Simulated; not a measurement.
# GaCO (doublet): PBE, BLYP, r2SCAN, B97M-V, PBE0, B3LYP, wB97M-V, B2PLYP over vertical spin and charge gaps, def2-QZVPP

How well do these functionals follow the top wave-function level for GaCO (doublet) over vertical spin and charge gaps?

Method: def2-QZVPP, all electrons in the functionals, frozen cores in the correlation of double hybrids and RPA; program: unnamed code, Gaussian basis.

Plan: PBE, BLYP, r2SCAN, B97M-V, PBE0, B3LYP, wB97M-V, B2PLYP, at charge 0, doublet; charge 0, quartet; charge 1, singlet; charge 1, triplet.

8 further runs of the same task are left out: 8 set aside as unsound or not needed.

## (1) The geometry

The geometry is a PBE0/def2-TZVP stationary point (not a proven minimum). No spin-orbit coupling is included. The filled d shell of Ga may be among the frozen orbitals whatever the setting's name suggests; the logs give the count.

3 atoms, charge 0, spin multiplicity 2.

Atoms are counted from 1 here; the program's logs count them from 0.

Bond lengths: Ga1–C2 2.188 Å, C2–O3 1.145 Å. Angles: Ga1–C2–O3 180.0°.

No dispersion term is added; B97M-V, wB97M-V hold VV10 nonlocal correlation. B3LYP takes the VWN-RPA correlation.

The geometry shown and the zero of energy belong to the point charge 0, doublet. The yardstick, RCCSD(T), and other wave-function levels (R restricted, U unrestricted, valence and pair active spaces) come from earlier runs.

## (2) PBE, charge 0, doublet

Input file in.yaml:

```yaml
crystal:
  periodic: [false, false, false]
  atoms:
    - {symbol: Ga, position_ang: [0.000000, 0.000000, 1.840547]}
    - {symbol: C, position_ang: [0.000000, 0.000000, -0.347787]}
    - {symbol: O, position_ang: [0.000000, 0.000000, -1.492760]}
basis:
  gaussian: {orbitals: "def2-QZVPP.json"}
magnetization: {spin_polarized: true, initial_magnetization: 1}
hamiltonian: {xc: {name: PBE}}
output: {orbitals: {seedname: orbitals}}
```

On the command line:

```console
$ dft run in.yaml --threads 1 --pin off --events-out ev --progress --plain --max-ram 2393MiB
```

What it wrote, cut to the lines that bear on the results:

```text
Functional definition: PBE
  name "PBE"
  cite "Perdew, Burke & Ernzerhof, Phys. Rev. Lett. 77, 3865 (1996) doi:10.1103/PhysRevLett.77.3865"
  parent pbe
[...]
854 factors; their error is unknown
[...]
mean field -55452.09933939 eV, -2037.8270639398 hartree, gradient 4.6e-5 eV, S^2 0.752248; 1 other end points of the search recorded, 0 dependent functions left out
reference -55452.09937935 eV, -2037.8270654083 hartree; 23, 22 occupied and 180, 181 virtual orbitals, 854 factors
Total energy: -55452.09937935 eV, -2037.8270654083 hartree
```

Wall time 8.5 s (1 thread of Arm Neoverse V2, shared host); peak memory 0.36 GiB.

From the report: ⟨S²⟩ of the determinant 0.752 (pure doublet: 0.75).

## (3) PBE, charge 0, quartet

Edit in.yaml of step 2 so:

```diff
@@ -8,3 +8,3 @@
   gaussian: {orbitals: "def2-QZVPP.json"}
-magnetization: {spin_polarized: true, initial_magnetization: 1}
+magnetization: {spin_polarized: true, initial_magnetization: 3}
 hamiltonian: {xc: {name: PBE}}
```

Launched as before.

What it wrote, cut to the lines that bear on the results:

```text
Functional definition: PBE
  name "PBE"
  cite "Perdew, Burke & Ernzerhof, Phys. Rev. Lett. 77, 3865 (1996) doi:10.1103/PhysRevLett.77.3865"
  parent pbe
[...]
854 factors; their error is unknown
[...]
mean field -55449.35285578 eV, -2037.7261325287 hartree, gradient 3.6e-5 eV, S^2 3.752290; 0 other end points of the search recorded, 0 dependent functions left out
reference -55449.35289754 eV, -2037.7261340634 hartree; 24, 21 occupied and 179, 182 virtual orbitals, 854 factors
Total energy: -55449.35289754 eV, -2037.7261340634 hartree
```

Wall time 6 s (1 thread of Arm Neoverse V2, shared host).

From the report: ⟨S²⟩ of the determinant 3.752 (pure quartet: 3.75).

From charge 0, doublet: +63.3 kcal/mol.

## (4) PBE, charge 1, singlet

Edit in.yaml of step 3 so:

```diff
@@ -8,3 +8,3 @@
   gaussian: {orbitals: "def2-QZVPP.json"}
-magnetization: {spin_polarized: true, initial_magnetization: 3}
+total_charge: 1
 hamiltonian: {xc: {name: PBE}}
```

The command is unchanged.

What it wrote, cut to the lines that bear on the results:

```text
Functional definition: PBE
  name "PBE"
  cite "Perdew, Burke & Ernzerhof, Phys. Rev. Lett. 77, 3865 (1996) doi:10.1103/PhysRevLett.77.3865"
  parent pbe
[...]
854 factors; their error is unknown
[...]
mean field -55445.42191760 eV, -2037.5816732150 hartree, gradient 3.7e-5 eV, S^2 0.000000; 2 other end points of the search recorded, 0 dependent functions left out
reference -55445.42195381 eV, -2037.5816745458 hartree; 22, 22 occupied and 181, 181 virtual orbitals, 854 factors
Total energy: -55445.42195381 eV, -2037.5816745458 hartree
```

Wall time 6.5 s (1 thread of Arm Neoverse V2, shared host).

From charge 0, doublet: +154.0 kcal/mol.

## (5) PBE, charge 1, triplet

Edit in.yaml of step 4 so:

```diff
@@ -9,2 +9,3 @@
 total_charge: 1
+magnetization: {spin_polarized: true, initial_magnetization: 2}
 hamiltonian: {xc: {name: PBE}}
```

The command is unchanged.

What it wrote, cut to the lines that bear on the results:

```text
Functional definition: PBE
  name "PBE"
  cite "Perdew, Burke & Ernzerhof, Phys. Rev. Lett. 77, 3865 (1996) doi:10.1103/PhysRevLett.77.3865"
  parent pbe
[...]
854 factors; their error is unknown
[...]
mean field -55442.14442791 eV, -2037.4612276904 hartree, gradient 2.4e-5 eV, S^2 2.002626; 3 other end points of the search recorded, 0 dependent functions left out
reference -55442.14447479 eV, -2037.4612294134 hartree; 23, 21 occupied and 180, 182 virtual orbitals, 854 factors
Total energy: -55442.14447479 eV, -2037.4612294134 hartree
```

Run time: 16 s. Hardware: 1 thread of Arm Neoverse V2, shared host; peak memory 0.38 GiB.

From the report: ⟨S²⟩ of the determinant 2.003 (pure triplet: 2.00).

From charge 0, doublet: +229.6 kcal/mol.

## (6) BLYP, charge 0, doublet

Edit in.yaml of step 5 so:

```diff
@@ -8,5 +8,3 @@
   gaussian: {orbitals: "def2-QZVPP.json"}
-total_charge: 1
-magnetization: {spin_polarized: true, initial_magnetization: 2}
-hamiltonian: {xc: {name: PBE}}
-output: {orbitals: {seedname: orbitals}}
+magnetization: {spin_polarized: true, initial_magnetization: 1}
+hamiltonian: {xc: {name: BLYP}}
```

Same command.

What it wrote, cut to the lines that bear on the results:

```text
Functional definition: BLYP
  name "BLYP"
  cite "Becke, Phys. Rev. A 38, 3098 (1988) doi:10.1103/PhysRevA.38.3098"
  cite "Lee, Yang & Parr, Phys. Rev. B 37, 785 (1988) doi:10.1103/PhysRevB.37.785"
[...]
854 factors; their error is unknown
[...]
mean field -55465.22282422 eV, -2038.3093431118 hartree, gradient 3.6e-5 eV, S^2 0.751568; 1 other end points of the search recorded, 0 dependent functions left out
reference -55465.22309949 eV, -2038.3093532277 hartree; 23, 22 occupied and 180, 181 virtual orbitals, 854 factors
Total energy: -55465.22309949 eV, -2038.3093532277 hartree
```

Run time: 8.5 s. Hardware: 1 thread of Arm Neoverse V2, shared host; peak memory 0.36 GiB.

From the report: ⟨S²⟩ of the determinant 0.752 (pure doublet: 0.75).

## (7) BLYP, charge 0, quartet

Edit in.yaml of step 6 so:

```diff
@@ -8,3 +8,3 @@
   gaussian: {orbitals: "def2-QZVPP.json"}
-magnetization: {spin_polarized: true, initial_magnetization: 1}
+magnetization: {spin_polarized: true, initial_magnetization: 3}
 hamiltonian: {xc: {name: BLYP}}
```

Launched as before.

What it wrote, cut to the lines that bear on the results:

```text
Functional definition: BLYP
  name "BLYP"
  cite "Becke, Phys. Rev. A 38, 3098 (1988) doi:10.1103/PhysRevA.38.3098"
  cite "Lee, Yang & Parr, Phys. Rev. B 37, 785 (1988) doi:10.1103/PhysRevB.37.785"
[...]
854 factors; their error is unknown
[...]
mean field -55462.17755435 eV, -2038.1974315084 hartree, gradient 2.6e-5 eV, S^2 3.752082; 0 other end points of the search recorded, 0 dependent functions left out
reference -55462.17782761 eV, -2038.1974415504 hartree; 24, 21 occupied and 179, 182 virtual orbitals, 854 factors
Total energy: -55462.17782761 eV, -2038.1974415504 hartree
```

Run time: 6 s. Hardware: 1 thread of Arm Neoverse V2, shared host.

From the report: ⟨S²⟩ of the determinant 3.752 (pure quartet: 3.75).

From charge 0, doublet: +70.2 kcal/mol.

## (8) BLYP, charge 1, singlet

Edit in.yaml of step 7 so:

```diff
@@ -8,3 +8,3 @@
   gaussian: {orbitals: "def2-QZVPP.json"}
-magnetization: {spin_polarized: true, initial_magnetization: 3}
+total_charge: 1
 hamiltonian: {xc: {name: BLYP}}
```

Launched as before.

What it wrote, cut to the lines that bear on the results:

```text
Functional definition: BLYP
  name "BLYP"
  cite "Becke, Phys. Rev. A 38, 3098 (1988) doi:10.1103/PhysRevA.38.3098"
  cite "Lee, Yang & Parr, Phys. Rev. B 37, 785 (1988) doi:10.1103/PhysRevB.37.785"
[...]
854 factors; their error is unknown
[...]
mean field -55458.68984559 eV, -2038.0692605753 hartree, gradient 4.5e-5 eV, S^2 0.000000; 2 other end points of the search recorded, 0 dependent functions left out
reference -55458.69011920 eV, -2038.0692706304 hartree; 22, 22 occupied and 181, 181 virtual orbitals, 854 factors
Total energy: -55458.69011920 eV, -2038.0692706304 hartree
```

Wall time 7 s (1 thread of Arm Neoverse V2, shared host).

From charge 0, doublet: +150.7 kcal/mol.

## (9) BLYP, charge 1, triplet

Edit in.yaml of step 8 so:

```diff
@@ -9,2 +9,3 @@
 total_charge: 1
+magnetization: {spin_polarized: true, initial_magnetization: 2}
 hamiltonian: {xc: {name: BLYP}}
```

The command is unchanged.

What it wrote, cut to the lines that bear on the results:

```text
Functional definition: BLYP
  name "BLYP"
  cite "Becke, Phys. Rev. A 38, 3098 (1988) doi:10.1103/PhysRevA.38.3098"
  cite "Lee, Yang & Parr, Phys. Rev. B 37, 785 (1988) doi:10.1103/PhysRevB.37.785"
[...]
854 factors; their error is unknown
[...]
mean field -55455.19130693 eV, -2037.9406916510 hartree, gradient 5.8e-5 eV, S^2 2.002436; 4 other end points of the search recorded, 0 dependent functions left out
reference -55455.19158964 eV, -2037.9407020405 hartree; 23, 21 occupied and 180, 182 virtual orbitals, 854 factors
Total energy: -55455.19158964 eV, -2037.9407020405 hartree
```

Wall time 19 s (1 thread of Arm Neoverse V2, shared host); peak memory 0.38 GiB.

From the report: ⟨S²⟩ of the determinant 2.002 (pure triplet: 2.00).

From charge 0, doublet: +231.3 kcal/mol.

## (10) r2SCAN, charge 0, doublet

Edit in.yaml of step 9 so:

```diff
@@ -8,4 +8,3 @@
   gaussian: {orbitals: "def2-QZVPP.json"}
-total_charge: 1
-magnetization: {spin_polarized: true, initial_magnetization: 2}
-hamiltonian: {xc: {name: BLYP}}
+magnetization: {spin_polarized: true, initial_magnetization: 1}
+hamiltonian: {xc: {name: r2SCAN}}
```

Launched as before.

What it wrote, cut to the lines that bear on the results:

```text
Functional definition: r2SCAN
  name "r2SCAN"
  cite "Furness, Kaplan, Ning, Perdew & Sun, J. Phys. Chem. Lett. 11, 8208 (2020) doi:10.1021/acs.jpclett.0c02405"
  cite "Furness, Kaplan, Ning, Perdew & Sun, J. Phys. Chem. Lett. 11, 9248 (2020) doi:10.1021/acs.jpclett.0c03077"
  parent r2scan
[...]
854 factors; their error is unknown
[...]
mean field -55461.19170030 eV, -2038.1612020400 hartree, gradient 6.3e-5 eV, S^2 0.755680; 1 other end points of the search recorded, 0 dependent functions left out
reference -55461.19171876 eV, -2038.1612027184 hartree; 23, 22 occupied and 180, 181 virtual orbitals, 854 factors
Total energy: -55461.19171876 eV, -2038.1612027184 hartree
```

It took 21 s on 1 thread of Arm Neoverse V2, shared host; peak memory 0.4 GiB.

From the report: ⟨S²⟩ of the determinant 0.756 (pure doublet: 0.75).

## (11) r2SCAN, charge 0, quartet

Edit in.yaml of step 10 so:

```diff
@@ -8,3 +8,3 @@
   gaussian: {orbitals: "def2-QZVPP.json"}
-magnetization: {spin_polarized: true, initial_magnetization: 1}
+magnetization: {spin_polarized: true, initial_magnetization: 3}
 hamiltonian: {xc: {name: r2SCAN}}
```

Launched as before.

What it wrote, cut to the lines that bear on the results:

```text
Functional definition: r2SCAN
  name "r2SCAN"
  cite "Furness, Kaplan, Ning, Perdew & Sun, J. Phys. Chem. Lett. 11, 8208 (2020) doi:10.1021/acs.jpclett.0c02405"
  cite "Furness, Kaplan, Ning, Perdew & Sun, J. Phys. Chem. Lett. 11, 9248 (2020) doi:10.1021/acs.jpclett.0c03077"
  parent r2scan
[...]
854 factors; their error is unknown
[...]
mean field -55458.70814551 eV, -2038.0699330849 hartree, gradient 2.2e-5 eV, S^2 3.754012; 0 other end points of the search recorded, 0 dependent functions left out
reference -55458.70816412 eV, -2038.0699337687 hartree; 24, 21 occupied and 179, 182 virtual orbitals, 854 factors
Total energy: -55458.70816412 eV, -2038.0699337687 hartree
```

Run time: 15 s. Hardware: 1 thread of Arm Neoverse V2, shared host; peak memory 0.28 GiB.

From the report: ⟨S²⟩ of the determinant 3.754 (pure quartet: 3.75).

From charge 0, doublet: +57.3 kcal/mol.

## (12) r2SCAN, charge 1, singlet

Edit in.yaml of step 11 so:

```diff
@@ -8,3 +8,3 @@
   gaussian: {orbitals: "def2-QZVPP.json"}
-magnetization: {spin_polarized: true, initial_magnetization: 3}
+total_charge: 1
 hamiltonian: {xc: {name: r2SCAN}}
```

Launched as before.

What it wrote, cut to the lines that bear on the results:

```text
Functional definition: r2SCAN
  name "r2SCAN"
  cite "Furness, Kaplan, Ning, Perdew & Sun, J. Phys. Chem. Lett. 11, 8208 (2020) doi:10.1021/acs.jpclett.0c02405"
  cite "Furness, Kaplan, Ning, Perdew & Sun, J. Phys. Chem. Lett. 11, 9248 (2020) doi:10.1021/acs.jpclett.0c03077"
  parent r2scan
[...]
854 factors; their error is unknown
[...]
mean field -55454.37464939 eV, -2037.9106800401 hartree, gradient 2.2e-5 eV, S^2 0.000000; 2 other end points of the search recorded, 0 dependent functions left out
reference -55454.37466064 eV, -2037.9106804532 hartree; 22, 22 occupied and 181, 181 virtual orbitals, 854 factors
Total energy: -55454.37466064 eV, -2037.9106804532 hartree
```

Wall time 14 s (1 thread of Arm Neoverse V2, shared host).

From charge 0, doublet: +157.2 kcal/mol.

## (13) r2SCAN, charge 1, triplet

Edit in.yaml of step 12 so:

```diff
@@ -9,2 +9,3 @@
 total_charge: 1
+magnetization: {spin_polarized: true, initial_magnetization: 2}
 hamiltonian: {xc: {name: r2SCAN}}
```

Same command.

What it wrote, cut to the lines that bear on the results:

```text
Functional definition: r2SCAN
  name "r2SCAN"
  cite "Furness, Kaplan, Ning, Perdew & Sun, J. Phys. Chem. Lett. 11, 8208 (2020) doi:10.1021/acs.jpclett.0c02405"
  cite "Furness, Kaplan, Ning, Perdew & Sun, J. Phys. Chem. Lett. 11, 9248 (2020) doi:10.1021/acs.jpclett.0c03077"
  parent r2scan
[...]
854 factors; their error is unknown
[...]
mean field -55451.35015903 eV, -2037.7995320694 hartree, gradient 6.8e-5 eV, S^2 2.004852; 4 other end points of the search recorded, 0 dependent functions left out
reference -55451.35017741 eV, -2037.7995327447 hartree; 23, 21 occupied and 180, 182 virtual orbitals, 854 factors
Total energy: -55451.35017741 eV, -2037.7995327447 hartree
```

Run time: 43 s. Hardware: 1 thread of Arm Neoverse V2, shared host; peak memory 0.43 GiB.

From the report: ⟨S²⟩ of the determinant 2.005 (pure triplet: 2.00).

From charge 0, doublet: +227.0 kcal/mol.

## (14) B97M-V, charge 0, doublet

Edit in.yaml of step 13 so:

```diff
@@ -8,4 +8,3 @@
   gaussian: {orbitals: "def2-QZVPP.json"}
-total_charge: 1
-magnetization: {spin_polarized: true, initial_magnetization: 2}
-hamiltonian: {xc: {name: r2SCAN}}
+magnetization: {spin_polarized: true, initial_magnetization: 1}
+hamiltonian: {xc: {name: B97M-V}}
```

Same command.

What it wrote, cut to the lines that bear on the results:

```text
Functional definition: B97M-V
  name "B97M-V"
  cite "Mardirossian & Head-Gordon, J. Chem. Phys. 142, 074111 (2015) doi:10.1063/1.4907719"
  cite "Becke, J. Chem. Phys. 107, 8554 (1997) doi:10.1063/1.475007"
  cite "Vydrov & Van Voorhis, J. Chem. Phys. 133, 244103 (2010) doi:10.1063/1.3521275"
  # Of w^i u^j: cxij and so on, Table III.
[...]
  gx(w, u) = cx00 + cx01*u + cx02*u^2 + (cx10 + cx11*u)*w
[...]
  gos(w, u) = cos00 + cos01*u + cos03*u^3 + cos10*w + cos32*w^3*u^2
[...]
      + integral(e_c_pw_mod_opposite_spin*gos(b97_w_opposite, b97_u_opposite)) + vv10(b, c)
854 factors; their error is unknown
[...]
mean field -55452.33286622 eV, -2037.8356458924 hartree, gradient 7.1e-5 eV, S^2 0.752698; 1 other end points of the search recorded, 0 dependent functions left out
reference -55452.33292229 eV, -2037.8356479529 hartree; 23, 22 occupied and 180, 181 virtual orbitals, 854 factors
Total energy: -55452.33292229 eV, -2037.8356479529 hartree
```

Wall time 29 s (1 thread of Arm Neoverse V2, shared host); peak memory 0.46 GiB.

From the report: ⟨S²⟩ of the determinant 0.753 (pure doublet: 0.75).

(Part 1 of 3 ends here.)
